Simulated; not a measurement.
# TiO2: starts and ends of a spin-polarised SCF

How much does the result for TiO2 depend on the starting moments? The same cell is run from several starts. The cell (6 atoms) is TiO2 in its deposited structure (space group P4_2/mnm). Source: COD entry 9004142, which need not be the ambient phase.

Method: DFT PBE+U, PAW, plane waves, scalar-relativistic; U − J = 3 eV on Ti d.

**1. The structure to begin with**

It takes space group P4_2/mnm (No. 136, tetragonal). The conventional cell has a = 4.603 Å, b = 4.603 Å, c = 2.966 Å, α = 90.00°, β = 90.00°, γ = 90.00°. Ti (site symmetry mmm) is surrounded by 6 O at 1.95 to 1.98 Å. O (site symmetry m2m) has 3 Ti at 1.95 to 1.98 Å as nearest neighbours.

As a file:

```cif
data_structure
_symmetry_space_group_name_H-M 'P4_2/mnm'
_symmetry_Int_Tables_number 136
_cell_length_a 4.6030
_cell_length_b 4.6030
_cell_length_c 2.9660
_cell_angle_alpha 90.000
_cell_angle_beta 90.000
_cell_angle_gamma 90.000
_cell_volume 62.84
loop_
_atom_site_label
_atom_site_type_symbol
_atom_site_symmetry_multiplicity
_atom_site_Wyckoff_symbol
_atom_site_fract_x
_atom_site_fract_y
_atom_site_fract_z
_atom_site_occupancy
Ti1 Ti 2 a 0.00000 0.00000 0.00000 1
O1 O 4 f 0.30450 0.30450 0.00000 1
```

In tables a label like O6 counts atoms in the order of input.yaml; a structure file may count by element.

Planned first: parallel moments, plain SCF; opposed moments +-, plain SCF; no spin polarisation; spin on, no moments given (the program may seed its own), plain SCF. What is tried next depends on their ends.

“Plain SCF” means no search for lower states. Ends within 0.2 meV/atom and 0.1 μB count as one state.

Site moments are integrals over atomic spheres and don't add up to the total.

**2. Parallel moments, plain SCF**

Input file input.yaml:

```yaml
crystal:
  lattice:
    - [4.603, 0.0, 0.0]
    - [0.0, 4.603, 0.0]
    - [0.0, 0.0, 2.966]
  atoms:
    - { symbol: Ti, position: [0.0, 0.0, 0.0], spin: 1.0 }
    - { symbol: Ti, position: [0.5, 0.5, 0.5], spin: 1.0 }
    - { symbol: O, position: [0.3045, 0.3045, 0.0] }
    - { symbol: O, position: [0.1955, 0.8045, 0.5] }
    - { symbol: O, position: [0.6955, 0.6955, 0.0] }
    - { symbol: O, position: [0.8045, 0.1955, 0.5] }
magnetization:
  spin_polarized: true
hamiltonian:
  xc: pbe
  pseudopotentials: { kind: paw }
  hubbard: { sites: [{ species: Ti, l: d, u_eff: 3.0 }] }
basis:
  ecutwfc: 420
kpoints:
  mp_grid: { grid: [5, 5, 7] }
scf:
  occupations: { method: gaussian, width: 0.1 }
  lower_state_search: "off"
output:
  forces: true
  stress: true
```

The program printed (excerpt; [...] marks lines left out):

```text
Ti: projections on atomic orbitals take those of the free atom [Ne] 3s2 3p6 3d2 4s2, of charge +0.00 (hamiltonian.pseudopotentials.projection_atoms); the dataset's partial waves leave at most 4.1e-7 of an orbital's norm unspanned inside its sphere
O: projections on atomic orbitals take those of the free atom [He] 2s2 2p4, of charge +0.00 (hamiltonian.pseudopotentials.projection_atoms); the dataset's partial waves leave at most 1.9e-8 of an orbital's norm unspanned inside its sphere
[...]
Pseudopotentials: kind: paw
Pseudopotential: Ti, paw, valence charge 12, recommended cutoff 420 eV (normal), Ti.paw
Pseudopotential: O, paw, valence charge 6, recommended cutoff 420 eV (normal), O.paw
Functional definition: PBE
[...]
Crystal: 6 atoms, lattice volume = 62.842 Å³
Basis set: ecut = 420 eV, 1217 PW (Γ), exchange–correlation on 64×64×40 points (8 copies of the dense FFT grid, shifted against one another)
Bands: 31, of which v1, the nominal top of the filled ones, is band 24 counted from 1 (23 counted from 0)
Symmetry: 16 space group operations
Space group: P42/mnm (ITA 136), of the structure as read, at distance tolerance 4.0e-5 Å
Magnetic group: BNS 136.495 (UNI 1155), of the structure as read, at distance tolerance 4.0e-5 Å
k-points: 24 of 175
[...]
Starting moments: Σ|m| = 2 μB on 2 of 6 sites
[...]
SCF iter   1: F=—  HF=-7272.286534 eV  |F-HF|=—  |Δ(HF+E_count)|=         —  Δρ=6.67e-2 (↑6.67e-2 ↓5.71e-2)  dr2=4.93e0  dr2_m=1.11e0  M=0.000 μB ∫|m|=0.651 μB  β_m=0.30  ethr=3.10e-3  ⟨swp⟩=5.2  Hψ=5873  notcnv=0
[...]
SCF iter  15: F=-7272.313004 eV  HF=-7272.313004 eV  |F-HF|=2.18e-11  |Δ(HF+E_count)|=  3.66e-10  Δρ=1.45e-7 (↑1.45e-7 ↓1.14e-7)  dr2=2.27e-11  dr2_m=5.93e-12  M=0.000 μB ∫|m|=0.000 μB  ethr=1.00e-12  ⟨swp⟩=1.0  Hψ=4096  notcnv=0
WARN: the starting moments were not kept: the SCF closed with an absolute magnetisation of 3.8e-6 μB, where they sum to 2 μB in size (2 sites). That is at most 0.1 of that sum. Measured as dr2_m measures the in/out step, that magnetisation stands 2.8e-12 eV from none, at or under the [...]
SCF converged after 15 iterations
Magnetization: 0.0000 μB (24.0000 up, 24.0000 down)
Absolute magnetization: 0.0000 μB (∫|ρ↑−ρ↓|, with the PAW one-centre terms)
Spin contamination: 0.0000 ħ² per cell (⟨S²⟩ above its minimum at these occupations)
Per-site moments (μB) at R_I (Å): [(4.6722687679640826e-7, 0.8061056831746634), (4.67226876725094e-7, 0.8061056831746634), (-4.58985521752723e-7, 0.8061056831746634), (-4.589855217861554e-7, 0.8061056831746634), (-4.5898552178549125e-7, 0.8061056831746634), (-4.589855217489784e-7, [...]
Free energy (F): -7272.313004 eV
[...]
E sigma→0 (E₀):  -7272.313004 eV
Fermi energy:    10.415227 eV
[...]
--- Forces (eV/Å), atoms counted from 1 ---
  atom   1  Ti     0.00000000    -0.00000000     0.00000000
  atom   2  Ti     0.00000000     0.00000000     0.00000000
  atom   3  O      0.00496510     0.00496510     0.00000000
  atom   4  O     -0.00496510     0.00496510     0.00000000
  atom   5  O     -0.00496510    -0.00496510     0.00000000
  atom   6  O      0.00496510    -0.00496510     0.00000000
[...]
--- Stress (GPa, compression-positive) ---
        5.300131       0.000000       0.000000
        0.000000       5.300131       0.000000
        0.000000       0.000000       7.203631
  P = ⅓ Tr σ = 5.9346 GPa (59.346 kbar)
Occupation matrices written to <dir>
```

Run time: 5.3 s. Hardware: 2 threads of an x86-64 CPU, shared host; peak memory 0.53 GiB.

The state reached is non-magnetic, a gap of 2.20 eV on the k-mesh.

**3. Opposed moments +-, plain SCF**

input.yaml: that of step 2 with these lines changed.

```diff
@@ -7,3 +7,3 @@
     - { symbol: Ti, position: [0.0, 0.0, 0.0], spin: 1.0 }
-    - { symbol: Ti, position: [0.5, 0.5, 0.5], spin: 1.0 }
+    - { symbol: Ti, position: [0.5, 0.5, 0.5], spin: -1.0 }
     - { symbol: O, position: [0.3045, 0.3045, 0.0] }
```

The program printed (excerpt; [...] marks lines left out):

```text
[... 14 lines as in an earlier run ...]
Symmetry: 8 space group operations
Space group: Cmmm (ITA 65), of the structure as read, at distance tolerance 4.0e-5 Å
Magnetic group: BNS 136.498 (UNI 1158), of the structure as read, at distance tolerance 4.0e-5 Å
k-points: 36 of 175
[... 6 lines as in an earlier run ...]
Starting moments: Σ|m| = 2 μB on 2 of 6 sites
Starting magnetic order: altermagnet, d-wave, planar spin-momentum locking; spin-degenerate planes through Γ normal to [0 1 0], [1 0 0] of the run's lattice
[... 2 lines as in an earlier run ...]
SCF iter   1: F=—  HF=-7272.313656 eV  |F-HF|=—  |Δ(HF+E_count)|=         —  Δρ=6.06e-2 (↑6.06e-2 ↓6.06e-2)  dr2=4.90e0  dr2_m=1.01e0  M=0.000 μB ∫|m|=0.545 μB  β_m=0.30  ethr=3.10e-3  ⟨swp⟩=5.2  Hψ=8841  notcnv=0
[...]
[... 1 line as in an earlier run ...]
[...]
spin-set hold released at iteration 7 (site moments contracting): the magnetisation degrees of freedom join the quasi-Newton model from the next iteration; the mixer history was flushed
[...]
SCF iter  15: F=-7272.313004 eV  HF=-7272.313004 eV  |F-HF|=2.60e-9  |Δ(HF+E_count)|=   1.16e-9  Δρ=1.33e-6 (↑1.33e-6 ↓1.10e-6)  dr2=3.61e-9  dr2_m=1.67e-11  M=0.000 μB ∫|m|=0.000 μB  ethr=1.17e-11  ⟨swp⟩=1.0  Hψ=5818  notcnv=0
WARN: the starting moments were not kept: the SCF closed with an absolute magnetisation of 3.4e-6 μB, where they sum to 2 μB in size (2 sites). That is at most 0.1 of that sum. Measured as dr2_m measures the in/out step, that magnetisation stands 3.2e-12 eV from none, at or under the [...]
SCF converged after 15 iterations
Magnetization: 0.0000 μB (24.0000 up, 24.0000 down)
Absolute magnetization: 0.0000 μB (∫|ρ↑−ρ↓|, with the PAW one-centre terms)
Spin contamination: 0.0000 ħ² per cell (⟨S²⟩ above its minimum at these occupations)
Per-site moments (μB) at R_I (Å): [(-1.2265918071844345e-7, 0.8061056831746634), (1.0185256770574469e-7, 0.8061056831746634), (-5.098237471607447e-7, 0.8061056831746634), (5.289342156297353e-7, 0.8061056831746634), (-5.098237470591185e-7, 0.8061056831746634), (5.289342155982467e-7, [...]
Free energy (F): -7272.313004 eV
[...]
E sigma→0 (E₀):  -7272.313004 eV
Fermi energy:    10.415220 eV
[... 30 lines left out: energy terms, forces, stress ...]
Occupation matrices written to <dir>
```

It took 7.5 s on 2 threads of an x86-64 CPU, shared host; peak memory 0.58 GiB.

The run ends in the same state as step 2 (non-magnetic); it took 15 iterations.

**4. No spin polarisation**

input.yaml: that of step 3 with these lines changed.

```diff
@@ -6,4 +6,4 @@
   atoms:
-    - { symbol: Ti, position: [0.0, 0.0, 0.0], spin: 1.0 }
-    - { symbol: Ti, position: [0.5, 0.5, 0.5], spin: -1.0 }
+    - { symbol: Ti, position: [0.0, 0.0, 0.0] }
+    - { symbol: Ti, position: [0.5, 0.5, 0.5] }
     - { symbol: O, position: [0.3045, 0.3045, 0.0] }
@@ -12,4 +12,2 @@
     - { symbol: O, position: [0.8045, 0.1955, 0.5] }
-magnetization:
-  spin_polarized: true
 hamiltonian:
```

The program printed (excerpt; [...] marks lines left out):

```text
[... 13 lines as in an earlier run ...]
Bands: 30, of which v1, the nominal top of the filled ones, is band 24 counted from 1 (23 counted from 0)
[... 8 lines as in an earlier run ...]
[...]
[... 2 lines as in an earlier run ...]
SCF iter   1: F=—  HF=-7272.883006 eV  |F-HF|=—  |Δ(HF+E_count)|=         —  Δρ=8.91e-2  dr2=5.09e0  ethr=3.10e-3  ⟨swp⟩=4.8  Hψ=2853  notcnv=0
[...]
SCF iter   9: F=-7272.313004 eV  HF=-7272.313004 eV  |F-HF|=9.79e-9  |Δ(HF+E_count)|=   5.99e-8  Δρ=4.35e-6  dr2=1.22e-8  ethr=2.08e-10  ⟨swp⟩=3.0  Hψ=2691  notcnv=0
[...]
SCF converged after 9 iterations
Free energy (F): -7272.313004 eV
[...]
E sigma→0 (E₀):  -7272.313004 eV
Fermi energy:    10.415256 eV
[... 30 lines left out: energy terms, forces, stress ...]
Occupation matrices written to <dir>
```

It took 2.1 s on 2 threads of an x86-64 CPU, shared host; peak memory 0.49 GiB.

The run ends in the same state as step 2 (non-magnetic); it took 9 iterations.

**5. Spin on, no moments given (the program may seed its own), plain SCF**

input.yaml: that of step 4 with these lines changed.

```diff
@@ -26 +26,3 @@
   stress: true
+magnetization:
+  spin_polarized: true
```

The program printed (excerpt; [...] marks lines left out):

```text
[... 2 lines as in an earlier run ...]
band count auto-derived: 32 (N_el = 48.0; filled up to band 24; 30 by the electrons, moments and atoms)
[... 11 lines as in an earlier run ...]
Bands: 32, of which v1, the nominal top of the filled ones, is band 24 counted from 1 (23 counted from 0)
[... 11 lines as in an earlier run ...]
SCF iter   1: F=—  HF=-7272.882770 eV  |F-HF|=—  |Δ(HF+E_count)|=         —  Δρ=4.45e-2 (↑4.45e-2 ↓4.45e-2)  dr2=5.09e0  dr2_m=0.00e0  M=0.000 μB ∫|m|=0.000 μB  β_m=0.30  ethr=3.10e-3  ⟨swp⟩=5.4  Hψ=3056  notcnv=0
[...]
[... 1 line as in an earlier run ...]
[...]
SCF iter  12: F=-7272.313004 eV  HF=-7272.313004 eV  |F-HF|=1.74e-9  |Δ(HF+E_count)|=   5.26e-8  Δρ=9.80e-7 (↑9.80e-7 ↓9.80e-7)  dr2=1.40e-9  dr2_m=0.00e0  M=0.000 μB ∫|m|=0.000 μB  ethr=1.71e-10  ⟨swp⟩=1.5  Hψ=2407  notcnv=0
[...]
SCF converged after 12 iterations
an eigenvalue changed by more than its tolerance at an iteration that met the thresholds in force, so the SCF went on 1 time: the last check found none over its tolerance
Magnetization: 0.0000 μB (24.0000 up, 24.0000 down)
Absolute magnetization: 0.0000 μB (∫|ρ↑−ρ↓|)
Spin contamination: 0.0000 ħ² per cell (⟨S²⟩ above its minimum at these occupations)
Per-site moments (μB) at R_I (Å): [(0.0, 0.8061056831746634), (0.0, 0.8061056831746634), (0.0, 0.8061056831746634), (0.0, 0.8061056831746634), (0.0, 0.8061056831746634), (0.0, 0.8061056831746634)]
Free energy (F): -7272.313004 eV
[...]
E sigma→0 (E₀):  -7272.313004 eV
Fermi energy:    10.415237 eV
[... 30 lines left out: energy terms, forces, stress ...]
Occupation matrices written to <dir>
```

Wall time 3.7 s (2 threads of an x86-64 CPU, shared host); peak memory 0.54 GiB.

Nothing new: the 12 iterations lead to the state found in step 2 (non-magnetic).

**6. Parallel moments scaled by 1.5, plain SCF**

input.yaml: that of step 5 with these lines changed.

```diff
@@ -6,4 +6,4 @@
   atoms:
-    - { symbol: Ti, position: [0.0, 0.0, 0.0] }
-    - { symbol: Ti, position: [0.5, 0.5, 0.5] }
+    - { symbol: Ti, position: [0.0, 0.0, 0.0], spin: 1.5 }
+    - { symbol: Ti, position: [0.5, 0.5, 0.5], spin: 1.5 }
     - { symbol: O, position: [0.3045, 0.3045, 0.0] }
@@ -12,2 +12,4 @@
     - { symbol: O, position: [0.8045, 0.1955, 0.5] }
+magnetization:
+  spin_polarized: true
 hamiltonian:
@@ -26,3 +28 @@
   stress: true
-magnetization:
-  spin_polarized: true
```

The program printed (excerpt; [...] marks lines left out):

```text
[... 24 lines as in an earlier run ...]
Starting moments: Σ|m| = 3 μB on 2 of 6 sites
[... 2 lines as in an earlier run ...]
SCF iter   1: F=—  HF=-7271.539876 eV  |F-HF|=—  |Δ(HF+E_count)|=         —  Δρ=8.35e-2 (↑8.35e-2 ↓7.33e-2)  dr2=4.75e0  dr2_m=2.48e0  M=0.000 μB ∫|m|=0.982 μB  β_m=0.30  ethr=3.10e-3  ⟨swp⟩=5.5  Hψ=5979  notcnv=0
[...]
[... 1 line as in an earlier run ...]
[...]
spin-set hold released at iteration 7 (site moments contracting): the magnetisation degrees of freedom join the quasi-Newton model from the next iteration; the mixer history was flushed
[...]
SCF iter  15: F=-7272.313004 eV  HF=-7272.313004 eV  |F-HF|=8.19e-12  |Δ(HF+E_count)|=  5.36e-10  Δρ=2.02e-7 (↑2.02e-7 ↓1.82e-7)  dr2=9.80e-11  dr2_m=9.96e-13  M=0.000 μB ∫|m|=0.000 μB  ethr=2.26e-12  ⟨swp⟩=1.0  Hψ=4320  notcnv=0
WARN: the starting moments were not kept: the SCF closed with an absolute magnetisation of 1.5e-6 μB, where they sum to 3 μB in size (2 sites). That is at most 0.1 of that sum. Measured as dr2_m measures the in/out step, that magnetisation stands 3.5e-13 eV from none, at or under the [...]
SCF converged after 15 iterations
Magnetization: 0.0000 μB (24.0000 up, 24.0000 down)
Absolute magnetization: 0.0000 μB (∫|ρ↑−ρ↓|, with the PAW one-centre terms)
Spin contamination: 0.0000 ħ² per cell (⟨S²⟩ above its minimum at these occupations)
Per-site moments (μB) at R_I (Å): [(2.226750581277392e-7, 0.8061056831746634), (2.2267505809994772e-7, 0.8061056831746634), (-1.513044611708173e-7, 0.8061056831746634), (-1.5130446122263853e-7, 0.8061056831746634), (-1.5130446119437854e-7, 0.8061056831746634), (-1.5130446114699666e-7, [...]
Free energy (F): -7272.313004 eV
[...]
E sigma→0 (E₀):  -7272.313004 eV
Fermi energy:    10.415227 eV
[... 30 lines left out: energy terms, forces, stress ...]
Occupation matrices written to <dir>
```

It took 5.2 s on 2 threads of an x86-64 CPU, shared host; peak memory 0.53 GiB.

This is the state of step 2 again (non-magnetic), after 15 iterations.

**7. Comparing the starts**

```csv
step,iterations,state,moments of Ti1 Ti2 (μB),total (μB),gap (eV),pressure (GPa),above lowest (meV/atom)
2,15,1,0.00 0.00,0.00,2.20,5.9,0.0
3,15,1,0.00 0.00,0.00,2.20,5.9,0.0
4,9,1,0.00 0.00,0.00,2.20,5.9,0.0
5,12,1,0.00 0.00,0.00,2.20,5.9,0.0
6,15,1,0.00 0.00,0.00,2.20,5.9,0.0
```

States are numbered from the lowest. Starts by step: 2 parallel moments, plain SCF; 3 opposed moments +-, plain SCF; 4 no spin polarisation; 5 spin on, no moments given (the program may seed its own), plain SCF; 6 parallel moments scaled by 1.5, plain SCF.

The 5 runs of this session took 24 s in all, from 2.1 s to 7.5 s each.

Decimal logarithm of the largest residual (eV) by iteration, counted through all cycles of a run:

```csv
iteration,step 2,step 3,step 4,step 5,step 6
1,0.7,0.7,0.7,0.7,0.7
2,0.0,0.0,0.0,0.0,0.1
3,-0.4,-0.4,-0.5,-0.1,-0.2
4,-0.8,-0.8,-1.4,-0.3,-0.4
5,-1.0,-1.0,-2.5,-0.5,-0.7
6,-1.3,-1.2,-3.9,-2.0,-0.9
7,-1.5,-1.5,-5.2,-2.2,-1.1
9,-2.9,-3.3,-7.9,-4.6,-2.7
10,-3.3,-3.9,-,-6.1,-3.3
11,-4.1,-4.9,-,-7.1,-3.5
12,-5.4,-6.1,-,-8.9,-6.5
14,-9.5,-8.3,-,-,-9.0
15,-10.6,-8.4,-,-,-10.0
```

**8. Results**

```
         quantity                    value
  distinct states  1 from 5 converged runs
     lowest state             non-magnetic
     total moment         0.00 μB per cell
gap on the k-mesh                  2.20 eV
         pressure                  5.9 GPa
    largest force               0.007 eV/Å
```

**Reading.** The 5 converged runs end in 1 distinct state. Spin polarisation gains nothing here: every starting moment dies out. These are lowest states among those tried, not proven ground states.
